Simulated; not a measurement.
# MnIr3: single points about a listed cell, part 3 of 3

A set of self-consistent runs on MnIr3 under further strains and shifts, to map its energy surface near the listed cell.

DFT PBEsol, scalar-relativistic, plane waves, PAW. The steps go on from the part before.

### 4 Changing settings: mixing.algorithm msr1, mixing.beta 0.9

input.yaml

```yaml
crystal:
  lattice:
    - [5.2521729363, 0.0, 0.0]
    - [-2.6260864682, 4.5485151879, 0.0]
    - [0.0, 0.0, 4.2859655115]
  atoms:
    - { symbol: Mn, position: [0.3333333333, 0.6666666667, 0.7450271268], spin: 2.5 }
    - { symbol: Mn, position: [0.6666666667, 0.3333333333, 0.2549728732], spin: 2.5 }
    - { symbol: Ir, position: [0.1731961958, 0.3350650661, 0.2516104953], spin: -0.15 }
    - { symbol: Ir, position: [0.6649349339, 0.8381311297, 0.2516104953], spin: -0.15 }
    - { symbol: Ir, position: [0.1618688703, 0.8268038042, 0.2516104953], spin: -0.15 }
    - { symbol: Ir, position: [0.8268038042, 0.6649349339, 0.7483895047], spin: -0.15 }
    - { symbol: Ir, position: [0.3350650661, 0.1618688703, 0.7483895047], spin: -0.15 }
    - { symbol: Ir, position: [0.8381311297, 0.1731961958, 0.7483895047], spin: -0.15 }
basis:
  ecutwfc: 420
kpoints:
  mp_grid: { grid: [6, 6, 8] }
hamiltonian:
  xc: pbesol
scf:
  occupations: { method: gaussian, width: 0.1 }
  mixing: { algorithm: msr1, beta: 0.9 }
output:
  forces: true
  eigenvalues: true
  stress: true
magnetization:
  spin_polarized: true
```

Run with:

```sh
$ dft run input.yaml --threads 1 --pin off --max-ram 2560MiB --backend cpu --events-out ev --progress --plain --runs-dir out
```

The log of the run:

```text
Warning: RAYON_NUM_THREADS=1 ignored (pool sized by the plan → 1); use --threads N
Engine: dft, x86_64-unknown-linux-gnu
Pseudopotentials: kind: paw
Pseudopotential: Mn, paw, valence charge 15, recommended cutoff 420 eV (normal), Mn.paw
Pseudopotential: Ir, paw, valence charge 17, recommended cutoff 420 eV (normal), Ir.paw
Functional definition: PBEsol
  exchange = pbesol_x
  correlation = pbesol_c
Crystal: 8 atoms, lattice volume = 102.390 Å³
Basis set: ecut = 420 eV, 1989 PW (Γ), exchange–correlation on 72×72×60 points (8 copies of the dense FFT grid, shifted against one another)
Bands: 83, of which v1, the nominal top of the filled ones, is band 66 counted from 1 (65 counted from 0)
Symmetry: 6 space group operations
Space group: P-3 (ITA 147), of the structure as read, at distance tolerance 4.7e-5 Å
Magnetic group: BNS 147.13 (UNI 1243), of the structure as read, at distance tolerance 4.7e-5 Å
k-points: 58 of 288
Non-local potential: Mn, projectors of the file, l = 0: 3, l = 1: 2, l = 2: 3, l = 3: 1
Non-local potential: Ir, projectors of the file, l = 0: 3, l = 1: 2, l = 2: 2, l = 3: 1
PAW form: soft (Blöchl's): semilocal exchange-correlation on the pseudo side does not see the compensation charge
PAW frozen core: Mn, regenerated for the run's functional, and the local potential with it (the file was generated under x = pbe(κ = 0.804, μ = 0.2195149727645171), c = pbe(β = 0.06672455060314922))
PAW frozen core: Ir, regenerated for the run's functional, and the local potential with it (the file was generated under x = pbe(κ = 0.804, μ = 0.2195149727645171), c = pbe(β = 0.06672455060314922))
PAW one-centre angular grid: Mn, 590 points (default); XC on 64 Gauss nodes
PAW one-centre angular grid: Ir, 590 points (default); XC on 64 Gauss nodes
Initial density: superposition of atomic densities (chi_scale 0.1, normalization cell, long waves kept (reshape's long-wave potential 0.00 eV rms))
Starting moments: Σ|m| = 5.9 μB on 8 of 8 sites
Initial wavefunctions: pseudopotential atomic-orbital guess
Functional: x = pbesol(κ = 0.804, μ = 0.12345679012345678), c = pbesol(β = 0.046)
SCF iter   1: F=—  HF=-78530.121430 eV  |F-HF|=—  |Δ(HF+E_count)|=         —  Δρ=6.34e-2 (↑6.34e-2 ↓5.05e-2)  dr2=9.56e0  dr2_m=1.01e0  M=2.802 μB ∫|m|=3.988 μB  β_m=0.90  ethr=3.10e-3  ⟨swp⟩=5.1  Hψ=29772  notcnv=0  defer=189
Mixer restart at iter 1: flushing history
preconditioner: auto → Kerker (q_TF=auto, 2.846 Å⁻¹)  [metal: Δε(μ)=0.008 eV  Ē_g=7.852 eV  σ=0.100 eV  W_gap=0.05  n_scr=44 (ndim 8)  ℏωp=30.3 eV  f_vac=0.000  D(μ)=5.99/eV (n_scr^D=70)]
spin=Collinear: Kerker preconditioning applied to the charge; magnetization (m = ρ↑ − ρ↓) channel mixes plain (no charge-response kernel on spin).
SCF iter   2: F=—  HF=-78530.666525 eV  |F-HF|=—  |Δ(HF+E_count)|=   5.45e-1  Δρ=5.63e-2 (↑5.63e-2 ↓8.92e-3)  dr2=4.09e0  dr2_m=6.70e-1  M=3.402 μB ∫|m|=5.234 μB  β_m=0.79  ethr=3.10e-3  ⟨swp⟩=2.3  Hψ=18962  notcnv=0  defer=903
SCF iter   3: F=—  HF=-78531.725937 eV  |F-HF|=—  |Δ(HF+E_count)|=    1.06e0  Δρ=1.57e-2 (↑1.01e-2 ↓1.57e-2)  dr2=7.70e-1  dr2_m=9.78e-2  M=3.018 μB ∫|m|=4.314 μB  β_m=0.82  ethr=3.10e-3  ⟨swp⟩=2.6  Hψ=16716  notcnv=0  defer=900
SCF iter   4: F=—  HF=-78532.515449 eV  |F-HF|=—  |Δ(HF+E_count)|=   7.90e-1  Δρ=1.09e-2 (↑5.39e-3 ↓1.09e-2)  dr2=4.97e-1  dr2_m=1.18e-2  M=3.029 μB ∫|m|=4.210 μB  β_m=0.91  ethr=5.83e-4  ⟨swp⟩=2.3  Hψ=12292  notcnv=0  defer=819
SCF iter   5: F=—  HF=-78532.585671 eV  |F-HF|=—  |Δ(HF+E_count)|=   7.02e-2  Δρ=2.22e-2 (↑2.22e-2 ↓4.07e-3)  dr2=2.84e-1  dr2_m=1.34e-1  M=2.607 μB ∫|m|=3.418 μB  β_m=0.96  ethr=3.76e-4  ⟨swp⟩=3.0  Hψ=18442  notcnv=0  defer=821
SCF iter   6: F=—  HF=-78532.596344 eV  |F-HF|=—  |Δ(HF+E_count)|=   1.07e-2  Δρ=1.09e-2 (↑1.09e-2 ↓1.40e-3)  dr2=1.06e-1  dr2_m=2.46e-2  M=2.699 μB ∫|m|=3.579 μB  β_m=0.98  ethr=2.15e-4  ⟨swp⟩=2.1  Hψ=12966  notcnv=0  defer=808
SCF iter   7: F=—  HF=-78532.592811 eV  |F-HF|=—  |Δ(HF+E_count)|=   3.53e-3  Δρ=1.67e-3 (↑1.67e-3 ↓9.85e-4)  dr2=7.57e-3  dr2_m=1.16e-4  M=2.825 μB ∫|m|=3.778 μB  β_m=0.99  ethr=8.01e-5  ⟨swp⟩=2.0  Hψ=16619  notcnv=0  defer=808
SCF iter   8: F=—  HF=-78532.599073 eV  |F-HF|=—  |Δ(HF+E_count)|=   6.26e-3  Δρ=5.11e-4 (↑1.41e-4 ↓5.11e-4)  dr2=4.01e-4  dr2_m=5.85e-5  M=2.892 μB ∫|m|=3.889 μB  β_m=0.99  ethr=5.73e-6  ⟨swp⟩=2.0  Hψ=18260  notcnv=0  defer=795
SCF iter   9: F=—  HF=-78532.598854 eV  |F-HF|=—  |Δ(HF+E_count)|=   2.19e-4  Δρ=5.74e-4 (↑5.74e-4 ↓1.26e-4)  dr2=5.61e-4  dr2_m=4.90e-5  M=2.922 μB ∫|m|=3.949 μB  β_m=0.99  ethr=3.04e-7  ⟨swp⟩=2.3  Hψ=17262  notcnv=0  defer=790
SCF iter  10: F=—  HF=-78532.599254 eV  |F-HF|=—  |Δ(HF+E_count)|=   4.00e-4  Δρ=8.01e-5 (↑8.01e-5 ↓6.39e-5)  dr2=2.85e-5  dr2_m=1.66e-7  M=2.908 μB ∫|m|=3.924 μB  β_m=1.00  ethr=3.04e-7  ⟨swp⟩=2.0  Hψ=16841  notcnv=0  defer=785
SCF iter  11: F=—  HF=-78532.599271 eV  |F-HF|=—  |Δ(HF+E_count)|=   1.73e-5  Δρ=1.21e-5 (↑1.21e-5 ↓1.19e-5)  dr2=5.36e-8  dr2_m=1.18e-7  M=2.905 μB ∫|m|=3.917 μB  β_m=1.00  ethr=2.16e-8  ⟨swp⟩=2.0  Hψ=14746  notcnv=0  defer=785
SCF iter  12: F=—  HF=-78532.599271 eV  |F-HF|=—  |Δ(HF+E_count)|=   2.35e-7  Δρ=5.35e-6 (↑5.35e-6 ↓4.10e-6)  dr2=1.43e-7  dr2_m=5.63e-10  M=2.905 μB ∫|m|=3.918 μB  β_m=1.00  ethr=4.06e-11  ⟨swp⟩=2.0  Hψ=16670  notcnv=0  defer=785
SCF iter  13: F=—  HF=-78532.599271 eV  |F-HF|=—  |Δ(HF+E_count)|=   3.50e-8  Δρ=1.73e-6 (↑5.90e-7 ↓1.73e-6)  dr2=3.49e-9  dr2_m=8.98e-10  M=2.905 μB ∫|m|=3.917 μB  β_m=1.00  ethr=4.06e-11  ⟨swp⟩=2.1  Hψ=16638  notcnv=0  defer=785
SCF iter  14: F=-78532.599271 eV  HF=-78532.599271 eV  |F-HF|=2.78e-8  |Δ(HF+E_count)|=   1.49e-8  Δρ=2.85e-6 (↑1.73e-6 ↓2.85e-6)  dr2=2.97e-8  dr2_m=3.19e-10  M=2.905 μB ∫|m|=3.917 μB  ethr=2.64e-12  ⟨swp⟩=7.6  Hψ=35479  notcnv=0
SCF 1 converged in 14 iterations: F = -78532.599271 eV  dr2 = 2.97e-8
SCF converged after 14 iterations
Magnetization: 2.9050 μB (67.4525 up, 64.5475 down)
Absolute magnetization: 3.9364 μB (∫|ρ↑−ρ↓|, with the PAW one-centre terms)
Spin contamination: 0.4190 ħ² per cell (⟨S²⟩ above its minimum at these occupations)
Per-site moments (μB) at R_I (Å): [(1.6319496285533348, 1.071011648096915), (1.631949628553335, 1.071011648096915), (-0.05133174072329992, 1.0710116480969154), (-0.051331740723299164, 1.0710116480969152), (-0.05133174072329985, 1.071011648096915), (-0.05133174072329981, 1.071011648096915), (-0.051331740723299484, 1.071011648096915), (-0.05133174072329962, 1.0710116480969152)]
Free energy (F): -78532.599271 eV
Harris-Foulkes:  -78532.599271 eV  (|F-HF|=2.78e-8)
Internal energy: -78532.564765 eV  (E = F + TS)
E sigma→0 (E₀):  -78532.582018 eV
Entropy (-TS):   -0.034507 eV (-4.313 meV/atom)
Fermi energy:    25.870860 eV
--- Per-component energies (eV) ---
  E_band       = -675.817232
  E_kinetic    = 4368.757735
  E_local      = -9212.423603  (includes V_loc(G=0)·N_el)
  E_nonlocal   = 935.893293
  E_hartree    = 3665.417871
  E_xc         = -1835.095161
  E_vxc        = -2102.121897  (∫ρ·V_xc dr)
  E_paw        = -57069.803492  (= ΣΔE_a)
  E_vpaw       = -1996.763070  (= ΣTr[D̂ρ^β])
  E_aug_tail   = 0.000352  (compensation charges beyond the density's cutoff)
  E_ewald      = -19387.242767
  E_core_change = 1.931009  (= ΣΔE_core)
  E_smearing   = -0.034507  (= −TS)
  E_closure    = 0.000000  (closes the sum)
  Σ components = -78532.599271   (vs F -78532.599271, Δ=0.00e0)
--- Forces (eV/Å), atoms counted from 1 ---
  atom   1  Mn     0.00000000     0.00000000     0.25698840
  atom   2  Mn    -0.00000000    -0.00000000    -0.25698840
  atom   3  Ir    -0.15310246     0.54861243    -0.25988687
  atom   4  Ir    -0.39856107    -0.40689684    -0.25988687
  atom   5  Ir     0.55166353    -0.14171560    -0.25988687
  atom   6  Ir     0.15310246    -0.54861243     0.25988687
  atom   7  Ir     0.39856107     0.40689684     0.25988687
  atom   8  Ir    -0.55166353     0.14171560     0.25988687
  max |Σ_I F_I| component: 5.55e-17 eV/Å
--- Stress (GPa, compression-positive) ---
       19.166273      -0.000000      -0.000000
        0.000000      19.166273       0.000000
       -0.000000       0.000000       8.066057
  P = ⅓ Tr σ = 15.4662 GPa (154.662 kbar)
--- Band table (eV; the first three rows and the last of 116) ---
  k-point 0 ↑: bands = ["-67.1337", "-67.0648", "-67.0639", "-67.0639", "-67.0302", "-67.0302", "-54.3669", "-54.3667", "-24.4918", "-24.4225", "-24.3206", "-24.2144", "-24.2144", "-24.1362", "-24.1362", "-24.0987", "-24.0987", "-23.8579", "-23.7467", "-23.7467", "-23.7075", "-23.6504", "-23.6504", "-23.6324", "-23.6324", "-23.6048", "-23.1993", "-23.1778", "-23.1740", "-23.1740", "-23.1704", "-23.1704", "14.6558", "17.7315", "18.0491", "18.2763", "18.4124", "18.4124", "18.5213", "18.5213", "18.5761", "19.3655", "19.3655", "21.5336", "21.8071", "21.8071", "22.0522", "22.1264", "22.3023", "22.3023", "22.3989", "22.3989", "23.0650", "23.0650", "23.0955", "23.0955", "23.1769", "23.1769", "23.2772", "23.6723", "23.9109", "23.9109", "25.1106", "26.2434", "26.2434", "26.4201", "26.4201", "26.6058", "26.6058", "26.7033", "26.7033", "27.1675", "27.4182", "27.6375", "28.3529", "29.3692", "29.3692", "30.0500", "30.8942", "30.8942", "33.9184", "34.6736", "34.6736"]
  k-point 1 ↑: bands = ["-67.1311", "-67.0674", "-67.0627", "-67.0627", "-67.0314", "-67.0314", "-54.3669", "-54.3667", "-24.4934", "-24.4143", "-24.3085", "-24.2643", "-24.2643", "-24.1584", "-24.1584", "-24.0334", "-24.0334", "-23.8485", "-23.7453", "-23.7453", "-23.7161", "-23.6422", "-23.6422", "-23.6327", "-23.6327", "-23.6146", "-23.1990", "-23.1899", "-23.1748", "-23.1748", "-23.1709", "-23.1709", "14.8317", "17.7175", "17.9018", "18.0900", "18.2721", "18.2721", "18.4871", "18.4871", "19.1180", "19.7408", "19.7408", "21.0650", "21.0650", "21.1097", "21.7319", "22.3077", "22.3077", "22.3226", "22.5798", "22.5798", "22.9921", "22.9921", "23.0141", "23.0141", "23.6352", "23.9789", "23.9789", "24.0426", "24.0945", "24.0945", "24.5221", "26.2252", "26.2252", "26.2997", "26.2997", "26.5032", "26.5032", "26.7041", "26.7041", "26.9189", "27.3214", "27.6095", "28.0794", "29.0398", "29.0398", "29.9964", "30.7325", "30.7325", "34.5138", "34.5936", "34.5936"]
  k-point 2 ↑: bands = ["-67.1237", "-67.0749", "-67.0590", "-67.0590", "-67.0351", "-67.0351", "-54.3669", "-54.3667", "-24.4951", "-24.4200", "-24.3193", "-24.3193", "-24.2426", "-24.2167", "-24.2167", "-23.9291", "-23.9291", "-23.8216", "-23.7545", "-23.7421", "-23.7421", "-23.6423", "-23.6340", "-23.6340", "-23.6295", "-23.6295", "-23.2134", "-23.2001", "-23.1763", "-23.1763", "-23.1721", "-23.1721", "15.3318", "17.5091", "17.7906", "18.0336", "18.0336", "18.1633", "18.6623", "18.6623", "19.7601", "20.1089", "20.1089", "20.2197", "20.2197", "20.2445", "22.1007", "22.2233", "22.3706", "22.3706", "22.7298", "22.7298", "22.9929", "22.9929", "23.0752", "23.0752", "23.1114", "23.8646", "24.5301", "24.5301", "25.2542", "25.2542", "25.3405", "25.7258", "25.7258", "26.0506", "26.1507", "26.1507", "26.5031", "26.5031", "26.6867", "26.6867", "27.2203", "27.3320", "27.6497", "28.1333", "28.1333", "29.6415", "30.2133", "30.2133", "34.3762", "34.3762", "34.8303"]
  k-point 57 ↓: bands = ["-67.1256", "-67.1046", "-67.1046", "-67.0624", "-67.0624", "-67.0623", "-52.5680", "-52.5680", "-24.3474", "-24.2268", "-24.2164", "-24.2164", "-24.1607", "-24.1607", "-24.0331", "-24.0257", "-24.0257", "-23.9786", "-23.8965", "-23.8965", "-23.7588", "-23.7588", "-23.7483", "-23.7420", "-23.7420", "-23.6563", "-21.4803", "-21.4789", "-21.4789", "-21.4783", "-21.4708", "-21.4708", "17.2447", "17.8565", "17.8565", "19.0187", "19.5672", "19.5672", "19.6781", "20.0509", "20.0594", "20.0594", "20.1005", "20.5111", "20.5111", "20.7123", "20.7123", "21.2890", "21.6920", "21.6920", "22.0949", "22.0998", "22.0998", "22.8949", "22.8949", "23.2110", "23.5710", "23.5710", "23.7399", "24.3882", "24.3882", "24.5768", "24.8990", "25.4752", "25.4752", "25.9583", "26.2252", "26.3211", "26.3211", "26.5799", "26.7217", "26.7217", "27.1093", "27.2069", "27.2069", "31.2238", "31.2909", "31.2909", "32.2639", "32.2639", "32.7210", "35.3764", "35.3764"]
```

Wall time 42 s (1 thread of AMD EPYC 9R45 (Zen 5), shared host); peak memory 0.97 GiB.

| run | ending | energy change | pressure (GPa) | gap (eV) | abs. moment (μB) | force (eV/Å) | cycles | time |
| --- | --- | --- | --- | --- | --- | --- | --- | --- |
| step 3 | converged | 0 | 15.5 | 0.00 | 3.94 | 0.63 | 12 | 44 s |
| variant | converged | 0.0 meV/atom | 15.5 | 0.00 | 3.94 | 0.63 | 14 | 42 s |

Same state: the changed mixing leaves the energy within 0.5 meV/atom. Cost: 14 SCF cycles against 12.

### 5 Forces of step 3

Sizes of the forces (eV/Å): Mn1 0.26, Mn2 0.26, Ir3 0.63, Ir4 0.63, Ir5 0.63, Ir6 0.63, Ir7 0.63, Ir8 0.63.

### 6 Summary of results

The summary covers parts 1 to 3.

| step | case | energy (meV/atom) | pressure (GPa) | largest force (eV/Å) | gap on the mesh (eV) |
| --- | --- | --- | --- | --- | --- |
|  | listed cell | 0 | -14.1 | 0.20 | 0.00 |
| 3 | a change within a subgroup | +2.6 | 15.5 | 0.63 | 0.00 |

Energies are counted from the listed cell, with the smearing taken to zero. A gap of 0.00 means none on the mesh at this level.

**Reading.** At the listed geometry the pressure is -14.1 GPa and the largest force 0.20 eV/Å: not this functional's equilibrium. The lowest comparable point ties with the listed cell within 3 meV/atom. The runs treat Ir without spin-orbit coupling.
